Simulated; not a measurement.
**CuCl: stress in a strained cell**

CuCl is deformed so: equal xx and yy strain of -2 %. What stress and forces result, by LAPW, PAW and all-electron datasets made for the crystal?

Method: DFT LDA, scalar-relativistic.

### Step 1. The starting structure

It takes space group F-43m (No. 216, cubic). The conventional cell has a = 5.420 Å, b = 5.420 Å, c = 5.420 Å, α = 90.00°, β = 90.00°, γ = 90.00°. Around Cu (site symmetry -43m) lie 4 Cl at 2.35 Å. Cl (site symmetry -43m) is surrounded by 4 Cu at 2.35 Å.

Structure file:

```
Cu Cl
1.0
     0.00000    2.71010    2.71010
     2.71010    0.00000    2.71010
     2.71010    2.71010    0.00000
Cu Cl
1 1
Direct
  0.00000 0.00000 0.00000
  0.75000 0.75000 0.75000
```

Atoms are numbered in the order of the input: Cu1, Cl2.

### Step 2. After the deformation

Space group F-43m before, I-4m2 after.

### Step 3. All-electron LAPW

input.yaml reads:

```yaml
crystal:
  lattice:
    - [0.0, 2.655898, 2.7101]
    - [2.655898, 0.0, 2.7101]
    - [2.655898, 2.655898, 0.0]
  atoms:
    - { symbol: Cu, position: [0.0, 0.0, 0.0] }
    - { symbol: Cl, position: [0.75, 0.75, 0.75] }
kpoints:
  mp_grid: { grid: [11, 11, 11] }
  band_path:
    path:
      - [0.0, 0.0, 0.0]
      - [0.5, 0.0, 0.5]
      - [0.75, 0.25, 0.5]
      - [0.5, 0.5, 0.5]
      - [0.0, 0.0, 0.0]
      - [0.5, 0.5, 0.0]
      - [0.62995, 0.62995, 0.2599]
      - [0.37005, 0.37005, 0.7401]
      - [0.0, 0.0, 0.0]
    npoints: 5
scf:
  occupations: { method: fermi_dirac, width: 0.03 }
hamiltonian:
  xc: lda
  pseudopotentials: { kind: all_electron, lapw: { basis_error: 0.00025 } }
output:
  forces: true
  stress: true
  eigenvalues: true
```

Run with:

```bash
> dft run input.yaml --threads 1 --pin off --max-ram 3072MiB --backend cpu --events-out ev --progress --plain --runs-dir out
```

What it wrote, shortened:

```text
LAPW: plane waves up to 9.458 Å⁻¹, error target 2.5e-4 eV per atom; small_component_spin mean_spin; Cl in spheres of 1.038 Å, 15 of its electrons in bands, Dirac shells []; Cu in spheres of 1.278 Å, 19 of its electrons in bands, Dirac shells []
[...]
Pseudopotentials: kind: all_electron
Pseudopotential: Cu, LAPW, valence charge 19, Koelling and Harmon's equation, gaussian nucleus
Pseudopotential: Cl, LAPW, valence charge 15, Koelling and Harmon's equation, gaussian nucleus
Functional definition: SPW92
[...]
Crystal: 2 atoms, lattice volume = 38.233 Å³
Basis set: ecut = 340.846172262833 eV, 533 PW (Γ), exchange–correlation at level 2
Bands: 21, of which v1, the nominal top of the filled ones, is band 17 counted from 1 (16 counted from 0)
Symmetry: 8 space group operations
Space group: I-4m2 (ITA 119), of the structure as read, at distance tolerance 3.4e-5 Å
k-points: 126 of 1331 (time reversal used)
[...]
SCF iter   1: F=—  HF=-57488.608182 eV  |F-HF|=—  |Δ(HF+E_count)|=         —  Δρ=2.41e-2  dr2=2.82e-1  ethr=8.25e-4  ⟨swp⟩=2.0  Hψ=18200  notcnv=0
[...]
the basis was enlarged: its passes take 133.1 KiB over the memory plan, 1 of 1 planned eigensolver slots
[...]
SCF iter   7: F=-57488.352571 eV  HF=-57488.352571 eV  |F-HF|=1.40e-9  |Δ(HF+E_count)|=   2.70e-6  Δρ=5.96e-6  dr2=8.38e-9  ethr=5.89e-9  ⟨swp⟩=3.0  Hψ=7767  notcnv=0
[...]
NSCF: frozen V_eff on 41 k-points
SCF converged after 7 iterations
Free energy (F): -57488.352571 eV
[...]
E sigma→0 (E₀):  -57488.352570 eV
Entropy (-TS):   -0.000001 eV (-0.001 meV/atom)
Fermi energy:    8.028754 eV
[...]
--- Forces (eV/Å), atoms counted from 1 ---
  atom   1  Cu     0.00000000    -0.00000000     0.00000000
  atom   2  Cl    -0.00000000     0.00000000     0.00000000
[...]
--- Stress (GPa, compression-positive) ---
       -4.698849       0.000000       0.000000
        0.000000      -4.698849       0.000000
        0.000000       0.000000      -5.081509
  P = ⅓ Tr σ = -4.8264 GPa (-48.264 kbar)
--- Band table (eV; the first three rows and the last of 126) ---
  k-point 0: bands = ["-238.8100", "-178.7064", "-178.7027", "-178.7027", "-102.6285", "-60.4977", "-60.4977", "-60.4950", "-9.2556", "2.7312", "2.7658", "2.7658", "6.0768", "6.1066", "7.7423", "7.7718", "7.7718", "8.2289", "14.3228", "14.3615", "14.3615"]
[...]
```

Wall time 53 s (1 thread of Arm Neoverse V2, shared host); peak memory 0.5 GiB.

This run gives: pressure -4.83 GPa; gap 0.46 eV, direct at Γ.

### Step 4. PAW on the default files

input.yaml reads:

```yaml
crystal:
  lattice:
    - [0.0, 2.655898, 2.7101]
    - [2.655898, 0.0, 2.7101]
    - [2.655898, 2.655898, 0.0]
  atoms:
    - { symbol: Cu, position: [0.0, 0.0, 0.0] }
    - { symbol: Cl, position: [0.75, 0.75, 0.75] }
kpoints:
  mp_grid: { grid: [11, 11, 11] }
scf:
  occupations: { method: fermi_dirac, width: 0.03 }
hamiltonian:
  xc: lda
  pseudopotentials: { kind: paw }
output:
  forces: true
  stress: true
  eigenvalues: true
  efg: { contact_densities: true }
  write_density: true
  write_potential: true
  elf: true
  volumetric_format: npy
```

Run with:

```bash
> dft run input.yaml --threads 1 --pin off --max-ram 3072MiB --backend cpu --events-out ev --progress --plain --runs-dir out
```

What it wrote, shortened:

```text
[...]
Pseudopotentials: kind: paw
Pseudopotential: Cu, paw, valence charge 19, recommended cutoff 420 eV (normal)
Pseudopotential: Cl, paw, valence charge 7, recommended cutoff 420 eV (normal)
[... 1 set-up line as earlier in the session ...]
[...]
Crystal: 2 atoms, lattice volume = 38.233 Å³
Basis set: ecut = 420 eV, 733 PW (Γ)
Bands: 17, of which v1, the nominal top of the filled ones, is band 13 counted from 1 (12 counted from 0)
[... 2 set-up lines as earlier in the session ...]
k-points: 126 of 1331 (time reversal used)
[...]
SCF iter   1: F=—  HF=-7600.535265 eV  |F-HF|=—  |Δ(HF+E_count)|=         —  Δρ=1.67e-2  dr2=5.87e-2  ethr=1.77e-3  ⟨swp⟩=6.0  Hψ=11216  notcnv=0
[...]
  atom   1  Cu     0.00000000    -0.00000000    -0.00000000
  atom   2  Cl     0.00000000     0.00000000     0.00000000
[...]
--- Stress (GPa, compression-positive) ---
       -4.717988       0.000000       0.000000
       -0.000000      -4.717988       0.000000
        0.000000       0.000000      -5.101622
  P = ⅓ Tr σ = -4.8459 GPa (-48.459 kbar)
--- PAW observables at the nuclei: V_zz in 10²¹ V/m², potentials from the cell's mean, atoms counted from 1 ---
  atom   1  Cu V_zz =    -0.198733   η = 0.0000   by run symmetry: allowed
            electrostatic potential = -3754.069188 V   contact ρ = 146755.857691 e/Å³
  atom   2  Cl V_zz =    +0.479404   η = 0.0000   by run symmetry: allowed
            electrostatic potential = -1774.901470 V   contact ρ = 23904.901918 e/Å³
--- Band table (eV; the first three rows and the last of 126) ---
  k-point 0: bands = ["-102.9683", "-60.8344", "-60.8344", "-60.8315", "-9.6019", "2.3940", "2.4286", "2.4286", "5.7408", "5.7705", "7.4063", "7.4359", "7.4359", "7.8876", "13.9820", "14.0205", "14.0205"]
[...]
```

Wall time 11 s (1 thread of Arm Neoverse V2, shared host); peak memory 0.4 GiB.

Result: pressure -4.85 GPa; gap on the k mesh 0.45 eV (an odd mesh misses the zone boundary); Vzz Cu1 -0.20 (η = 0.00), Cl2 0.48 (η = 0.00) (10²¹ V/m²).

The fields are shown in the conventional cell of this run's space group, carried over from its grid by interpolation.

Density in a lattice plane of the grid's cell (edges 3.76 and 5.42 Å, at 0.000 of the third edge), which holds Cu and Cl.

Values in e/Å³, 12 rows by 8 columns:
```
13.62  3.26  0.47  0.58  0.78  0.58  0.47  3.22
 0.64  0.40  0.61  1.58  1.59  1.58  0.61  0.40
 0.11  0.18  0.72  1.64  0.02  1.63  0.72  0.18
 0.04  0.10  0.45  1.45  1.59  1.44  0.45  0.10
 0.02  0.04  0.17  0.50  0.78  0.50  0.17  0.05
 0.02  0.02  0.05  0.12  0.16  0.12  0.05  0.02
 0.02  0.02  0.03  0.04  0.05  0.04  0.03  0.02
 0.04  0.04  0.03  0.02  0.02  0.02  0.03  0.04
 0.11  0.08  0.05  0.02  0.02  0.02  0.05  0.08
 0.64  0.33  0.11  0.04  0.02  0.04  0.11  0.34
13.62  3.24  0.30  0.07  0.05  0.07  0.30  3.29
70.44 11.73  0.55  0.17  0.16  0.17  0.55 11.73
```
Columns run along the first of these edges and rows up along the second, over one cell in 8 and 12 even steps from the bottom left corner. Atoms in the plane (fractional): Cu at (0.00, 0.00), Cl at (0.50, 0.75).

ELF in the same plane.

Ten even steps from '0' (0.01) to '9' (0.93):
```
7631125777521136
3221268999862122
1112589888985211
1114798656897411
1126898414798621
0026888656888621
0025788888887520
0013578898875310
0001356777653100
0000123343321000
0000001111100000
0000000000000000
0000000000000000
0000000000000000
1100000000000001
1111100000001111
1111110000011111
3322110000011223
7632111111111236
9842112343211248
```
Columns run along the first of these edges and rows up along the second, over one cell in 16 and 20 even steps from the bottom left corner. Atoms in the plane (fractional): Cu at (0.00, 0.00), Cl at (0.50, 0.75).

Both are smooth fields of the valence electrons: close to the nuclei they are not physical.

Outside the cores ELF peaks at 0.88 in the shell around Cl, 0.7 Å from Cl.

### Step 5. All-electron PAW on datasets made for the crystal

Edit input.yaml of step 4 so:

```diff
@@ -14,3 +14,3 @@
   xc: lda
-  pseudopotentials: { kind: paw }
+  pseudopotentials: { kind: all_electron, datasets: crystal }
 output:
@@ -20,5 +20 @@
   efg: { contact_densities: true }
-  write_density: true
-  write_potential: true
-  elf: true
-  volumetric_format: npy
```

Run with:

```bash
> dft run input.yaml --threads 1 --pin off --max-ram 3072MiB --backend cpu --events-out ev --progress --plain --runs-dir out
```

What it wrote, shortened:

```text
[...]
[... 1 set-up line as earlier in the session ...]
Pseudopotential: Cu, paw, valence charge 19, recommended cutoff 300 eV (normal), Koelling and Harmon's equation, gaussian nucleus
Pseudopotential: Cl, paw, valence charge 7, recommended cutoff 300 eV (normal), Koelling and Harmon's equation, gaussian nucleus
[... 1 set-up line as earlier in the session ...]
[...]
Crystal: 2 atoms, lattice volume = 38.233 Å³
Basis set: ecut = 300 eV, 459 PW (Γ)
Bands: 13, of which v1, the nominal top of the filled ones, is band 9 counted from 1 (8 counted from 0)
[... 2 set-up lines as earlier in the session ...]
k-points: 126 of 1331 (time reversal used)
[...]
SCF iter   1: F=—  HF=-57488.629512 eV  |F-HF|=—  |Δ(HF+E_count)|=         —  Δρ=5.17e-2  dr2=1.03e0  ethr=6.10e-3  ⟨swp⟩=2.8  Hψ=9433  notcnv=0
[...]
  atom   1  Cu     0.00000000     0.00000000     0.00000000
  atom   2  Cl    -0.00000000     0.00000000     0.00000000
[...]
--- Stress (GPa, compression-positive) ---
       -4.699079       0.000000      -0.000000
        0.000000      -4.699079       0.000000
        0.000000       0.000000      -5.081664
  P = ⅓ Tr σ = -4.8266 GPa (-48.266 kbar)
  It holds what live shells' own plane waves past their cutoff add
--- PAW observables at the nuclei: V_zz in 10²¹ V/m², potentials from the cell's mean, atoms counted from 1 ---
  atom   1  Cu V_zz =    -0.192210   η = 0.0000   by run symmetry: allowed
            electrostatic potential = -3751.023570 V   contact ρ = 146825.023194 e/Å³
  atom   2  Cl V_zz =    +0.482153   η = 0.0000   by run symmetry: allowed
            electrostatic potential = -1771.758861 V   contact ρ = 23929.295095 e/Å³
--- Band table (eV; the first three rows and the last of 126) ---
  k-point 0: bands = ["-9.2555", "2.7312", "2.7658", "2.7658", "6.0769", "6.1067", "7.7424", "7.7718", "7.7718", "8.2290", "14.3228"]
[...]
```

It took 23 s on 1 thread of Arm Neoverse V2, shared host; peak memory 0.73 GiB.

Result: pressure -4.83 GPa; gap on the k mesh 0.46 eV (an odd mesh misses the zone boundary); Vzz Cu1 -0.19 (η = 0.00), Cl2 0.48 (η = 0.00) (10²¹ V/m²).

### Step 6. Side by side

Stress (GPa, compression positive):

```csv
method,xx,yy,zz,yz,xz,xy
LAPW,-4.70,-4.70,-5.08,0.00,0.00,0.00
PAW,-4.72,-4.72,-5.10,0.00,0.00,0.00
crystal datasets,-4.70,-4.70,-5.08,0.00,0.00,0.00
```

| method | pressure (GPa) | gap on the k mesh (eV) | Vzz Cu1 (10²¹ V/m²) | Vzz Cl2 (10²¹ V/m²) | SCF cycles, all passes |
| --- | --- | --- | --- | --- | --- |
| LAPW | -4.83 | 0.46 | – | – | 7 |
| PAW | -4.85 | 0.45 | -0.20 | 0.48 | 7 |
| crystal datasets | -4.83 | 0.46 | -0.19 | 0.48 | 9 |

### Step 7. Summary of results

| quantity | value |
| --- | --- |
| pressure | LAPW -4.83, PAW -4.85, crystal datasets -4.83 GPa |
| largest shear or deviatoric stress (LAPW) | 0.26 GPa |

The largest part of the stress beyond the pressure is 0.26 GPa in size, in the zz component; the atoms are carried along and not relaxed. No run of the undeformed cell stands beside it, so the pressure holds what the given cell had before the change. PAW: stress within 0.02 GPa of LAPW. Crystal datasets: stress within 0.01 GPa of LAPW.
